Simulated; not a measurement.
# SnClF₃: single points with varied inputs, part 2 of 2

Gaussian basis; the settings change from run to run. Earlier steps stand in the parts before.

## 7. r2SCAN0/def2-SVPD

Options: atoms shaken by 0.03 Å, density fitting with def2-universal-jkfit, D3(BJ) dispersion.

Input file in.yaml:

```yaml
crystal:
  periodic: [false, false, false]
  atoms:
    - {symbol: F, position_ang: [-1.000815, -0.367305, 1.556317]}
    - {symbol: Sn, position_ang: [0.001920, -0.117438, 0.026447]}
    - {symbol: F, position_ang: [1.761174, -0.677628, 0.318602]}
    - {symbol: F, position_ang: [-0.685048, -1.143890, -1.359095]}
    - {symbol: Cl, position_ang: [-0.004455, 2.154928, -0.522035]}
basis:
  gaussian: {orbitals: def2-SVPD, fitting: {mean_field: def2-universal-jkfit}}
hamiltonian: {xc: {name: r2SCAN0}, dispersion: d3bj}
```

On the command line:

```
dft run in.yaml --threads 4 --pin off --events-out ev --progress --plain --max-ram 10444MiB
```

Output:

```text
Warning: the engine holds no damping parameters fitted to this dispersion correction and functional, so the run takes those fitted to r2scan0 beside the three-body term, which d3bj leaves out (hamiltonian.dispersion, under Limitations)
Functional definition: r2SCAN0
  name "r2SCAN0"
  cite "Bursch, Neugebauer, Ehlert & Grimme, J. Chem. Phys. 156, 134105 (2022) doi:10.1063/5.0086040"
  cite "Furness, Kaplan, Ning, Perdew & Sun, J. Phys. Chem. Lett. 11, 8208 (2020) doi:10.1021/acs.jpclett.0c02405"
  cite "Furness, Kaplan, Ning, Perdew & Sun, J. Phys. Chem. Lett. 11, 9248 (2020) doi:10.1021/acs.jpclett.0c03077"
  parent r2scan
  parameter a = 0.25
  parameter k0 = 0.174
  parameter k1 = 0.065
  parameter a1 = 4.9479
  exchange = (1 - a)*r2scan_x(k0 = k0, k1 = k1, a1 = a1) + a*exact_x
  correlation = r2scan_c
577 factors; integrals over basis functions are off by at most 2.3e-1 eV
mean field evaluation 1: about -26488.5310 eV, gradient 5.8e1 eV
mean field evaluation 2: about -26479.5772 eV, gradient 9.6e1 eV
mean field evaluation 4: about -26494.0110 eV, gradient 2.5e0 eV
mean field evaluation 8: about -26494.0309 eV, gradient 4.3e-2 eV
mean field -26494.03088749 eV, -973.6376768160 hartree, gradient 8.9e-6 eV, S^2 0.000000; 0 other end points of the search recorded, 0 dependent functions left out
reference -26494.03090176 eV, -973.6376773406 hartree; 33, 33 occupied and 95, 95 virtual orbitals, 577 factors
Total energy: -26494.06309827 eV, -973.6388605406 hartree
```

Run time: 2.1 s. Hardware: 4 threads of Arm Neoverse V2, shared host.

## 8. wB97M-V/ANO-RCC-VTZP

Input file in.yaml:

```yaml
crystal:
  periodic: [false, false, false]
  atoms:
    - {symbol: F, position_ang: [-0.996350, -0.400447, 1.550594]}
    - {symbol: Sn, position_ang: [0.010300, -0.049345, 0.000035]}
    - {symbol: F, position_ang: [1.757611, -0.670634, 0.318897]}
    - {symbol: F, position_ang: [-0.710735, -1.102618, -1.382542]}
    - {symbol: Cl, position_ang: [-0.010927, 2.149444, -0.528383]}
basis:
  gaussian: {orbitals: ANO-RCC-VTZP}
hamiltonian: {xc: {name: wB97M-V}}
```

The command is unchanged.

Output:

```text
Functional definition: wB97M-V
  name "wB97M-V"
  cite "Mardirossian & Head-Gordon, J. Chem. Phys. 144, 214110 (2016) doi:10.1063/1.4952647"
  cite "Becke, J. Chem. Phys. 107, 8554 (1997) doi:10.1063/1.475007"
  cite "Vydrov & Van Voorhis, J. Chem. Phys. 133, 244103 (2010) doi:10.1063/1.3521275"
  # Of w^i u^j: cxij and so on, Table III.
  parameter omega = 0.3/bohr
  parameter cx = 0.15
  parameter cx01 = 1.007
  parameter cx10 = 0.259
  parameter css00 = 0.443
  parameter css04 = -1.437
  parameter css10 = -4.535
  parameter css20 = -3.390
  parameter css43 = 4.278
  parameter cos00 = 1.000
  parameter cos10 = 1.358
  parameter cos20 = 2.924
  parameter cos21 = -8.812
  parameter cos60 = -1.390
  parameter cos61 = 9.142
  parameter b = 6.0
  parameter c = 0.01
  gx(w, u) = 1 - cx + cx01*u + cx10*w
  gss(w, u) = css00 + css04*u^4 + css10*w + css20*w^2 + css43*w^4*u^3
  gos(w, u) = cos00 + cos10*w + (cos20 + cos21*u)*w^2 + (cos60 + cos61*u)*w^6
  exchange = spin_sum(e_x_unif_sr(omega)*gx(b97_w, b97_u_x)) + cx*exact_x_sr(omega) + exact_x_lr(omega)
  correlation = spin_sum(e_c_pw_mod_same_spin*gss(b97_w, b97_u_same))
      + integral(e_c_pw_mod_opposite_spin*gos(b97_w_opposite, b97_u_opposite)) + vv10(b, c)
1719 factors; their error is unknown
269 factors; integrals over basis functions are off by at most 1.2e-5 eV
mean field evaluation 1: about -188778.6290 eV, gradient 5.8e1 eV
mean field evaluation 2: about -188775.9351 eV, gradient 7.8e1 eV
mean field evaluation 4: about -188783.8368 eV, gradient 9.8e-1 eV
mean field evaluation 8: about -188783.9777 eV, gradient 1.2e-1 eV
mean field evaluation 16: about -188783.9777 eV, gradient 3.2e-5 eV
mean field -188783.97772094 eV, -6937.6832188684 hartree, gradient 3.2e-5 eV, S^2 0.000000; 0 other end points of the search recorded, 0 dependent functions left out
reference -188783.97782956 eV, -6937.6832228603 hartree; 47, 47 occupied and 145, 145 virtual orbitals, 1719 factors
Total energy: -188783.97782956 eV, -6937.6832228603 hartree
Relativity: scalar
```

Wall time 13 s (4 threads of Arm Neoverse V2, shared host); peak memory 0.83 GiB.

## 9. HSE06/def2-mTZVPP

Options: charge -1, multiplicity 2.

in.yaml: that of step 8 with these lines changed.

```diff
@@ -9,3 +9,6 @@
 basis:
-  gaussian: {orbitals: ANO-RCC-VTZP}
-hamiltonian: {xc: {name: wB97M-V}}
+  gaussian: {orbitals: def2-mTZVPP}
+total_charge: -1
+magnetization: {spin_polarized: true, initial_magnetization: 1}
+hamiltonian: {xc: {name: HSE06}}
+output: {forces: true}
```

The command is unchanged.

Output:

```text
Functional definition: HSE06
  name "HSE06"
  cite "Heyd, Scuseria & Ernzerhof, J. Chem. Phys. 118, 8207 (2003) doi:10.1063/1.1564060"
  cite "Krukau, Vydrov, Izmaylov & Scuseria, J. Chem. Phys. 125, 224106 (2006) doi:10.1063/1.2404663"
  cite "Heyd & Scuseria, J. Chem. Phys. 120, 7274 (2004) doi:10.1063/1.1668634"
  cite "Ernzerhof & Perdew, J. Chem. Phys. 109, 3313 (1998) doi:10.1063/1.476928"
  cite "Perdew, Burke & Ernzerhof, Phys. Rev. Lett. 77, 3865 (1996) doi:10.1103/PhysRevLett.77.3865"
  parent pbe
  parameter a = 0.25
  parameter omega = 0.11/bohr
  # The whole range is PBE's own exchange, as in plane waves. The composition of these papers is wPBEh.
  exchange = pbe_x - a*pbe_x_sr(omega) + a*exact_x_sr(omega)
  correlation = pbe_c
1298 factors; integrals over basis functions are off by at most 2.0e-4 eV
71 factors; integrals over basis functions are off by at most 4.6e-7 eV
mean field evaluation 1: about -26499.7624 eV, gradient 1.8e1 eV
mean field evaluation 2: about -26498.1069 eV, gradient 3.1e1 eV
mean field evaluation 4: about -26500.7935 eV, gradient 8.9e-1 eV
mean field evaluation 8: about -26500.8832 eV, gradient 7.9e-2 eV
mean field evaluation 16: about -26500.8833 eV, gradient 4.0e-5 eV
mean field -26500.88325519 eV, -973.8894966846 hartree, gradient 4.0e-5 eV, S^2 0.751610; 0 other end points of the search recorded, 0 dependent functions left out
the calculation of the forces begins
reference -26500.88330406 eV, -973.8894984803 hartree; 34, 33 occupied and 101, 102 virtual orbitals, 1298 factors
Total energy: -26500.88330406 eV, -973.8894984803 hartree
Atom 0 at    -0.996350    -0.400447     1.550594 Å, force    -1.766323    -0.714547     2.745288 eV/Å
Atom 1 at     0.010300    -0.049345     0.000035 Å, force     0.001049    -0.105005     0.025277 eV/Å
Atom 2 at     1.757611    -0.670634     0.318897 Å, force     3.068263    -1.188434     0.583233 eV/Å
Atom 3 at    -0.710735    -1.102618    -1.382542 Å, force    -1.264990    -1.947100    -2.403309 eV/Å
Atom 4 at    -0.010927     2.149444    -0.528383 Å, force    -0.038000     3.955087    -0.950489 eV/Å
Dipole moment:    -0.000934     0.095624    -0.022998 e Å
```

Run time: 3.1 s. Hardware: 4 threads of Arm Neoverse V2, shared host; peak memory 0.53 GiB.

Largest force 4.068 eV/Å, ⟨S²⟩ 0.752.

## 10. B2PLYP/def2-TZVPD

This run has high accuracy.

in.yaml: that of step 9 with these lines changed.

```diff
@@ -9,6 +9,4 @@
 basis:
-  gaussian: {orbitals: def2-mTZVPP}
-total_charge: -1
-magnetization: {spin_polarized: true, initial_magnetization: 1}
-hamiltonian: {xc: {name: HSE06}}
-output: {forces: true}
+  gaussian: {orbitals: def2-TZVPD}
+hamiltonian: {xc: {name: B2PLYP}}
+accuracy: high
```

Launched as before.

Output:

```text
Functional definition: B2PLYP
  name "B2PLYP"
  cite "Grimme, J. Chem. Phys. 124, 034108 (2006) doi:10.1063/1.2148954"
  cite "Becke, Phys. Rev. A 38, 3098 (1988) doi:10.1103/PhysRevA.38.3098"
  cite "Lee, Yang & Parr, Phys. Rev. B 37, 785 (1988) doi:10.1103/PhysRevB.37.785"
  parameter a = 0.53
  parameter c = 0.27
  exchange = (1 - a)*b88_x + a*exact_x
  correlation = (1 - c)*lyp_c + c*(mp2_os + mp2_ss)
3588 factors; integrals over basis functions are off by at most 1.3e-8 eV
mean field evaluation 1: about -26482.8716 eV, gradient 5.9e1 eV
mean field evaluation 2: about -26483.0509 eV, gradient 5.9e1 eV
mean field evaluation 4: about -26488.2533 eV, gradient 2.2e0 eV
mean field evaluation 8: about -26488.2910 eV, gradient 2.1e-1 eV
mean field evaluation 16: about -26488.2911 eV, gradient 2.1e-4 eV
mean field -26488.29109416 eV, -973.4267433018 hartree, gradient 6.3e-8 eV, S^2 0.000000; 0 other end points of the search recorded, 0 dependent functions left out
12 core orbitals not correlated: weight in the atoms' cores, before any rotation towards them, 1.000 or more for the frozen orbitals, at most 0.000 for the correlated occupied ones
reference -26488.29112172 eV, -973.4267443147 hartree; 21, 21 occupied and 189, 189 virtual orbitals, 3588 factors
second order -40.96030331 eV of doubles, -0.00000000 eV of singles
Total energy: -26499.35040361 eV, -973.8331654280 hartree
```

Run time: 15 s. Hardware: 4 threads of Arm Neoverse V2, shared host; peak memory 1.4 GiB.

## 11. All runs side by side

```tsv
level	charge	multiplicity	geometry	functions	energy (eV)	time
LC-wPBE/def2-mTZVPP	0	1	relaxed	135	-26505.120	1.1 s
B3LYP/def2-SVP	0	3	shaken	86	-26493.361	13 s
CAM-B3LYP/def2-TZVP	1	2	shaken	180	-26496.655	15 s
r2SCANh/ANO-RCC-VTZP	0	1	relaxed	192	-188793.999	4.6 s
r2SCAN0/def2-TZVPP	-1	2	relaxed	185	-26509.783	3.7 s
r2SCAN0/def2-SVPD	0	1	shaken	128	-26494.063	2.1 s
wB97M-V/ANO-RCC-VTZP	0	1	relaxed	192	-188783.978	13 s
HSE06/def2-mTZVPP	-1	2	relaxed	135	-26500.883	3.1 s
B2PLYP/def2-TZVPD	0	1	relaxed	222	-26499.350	15 s
```

## 12. Summary of results

This closing draws on all 2 parts.

```
                                         quantity                       value
                                             runs                           9
                                         quickest  LC-wPBE/def2-mTZVPP, 1.1 s
                                          slowest   CAM-B3LYP/def2-TZVP, 15 s
spread of total energies, same state and geometry                 162294.6 eV
```

What this shows: CAM-B3LYP/def2-TZVP took 13 times as long as LC-wPBE/def2-mTZVPP. The jobs differ in tasks and options as well as level. The totals spread over 162295 eV; they can't be compared across methods or bases. Some of these runs are scalar-relativistic and others not, which shifts the totals of all-electron atoms past neon by eV; core potentials, where a basis has them, take the core out of the total altogether.
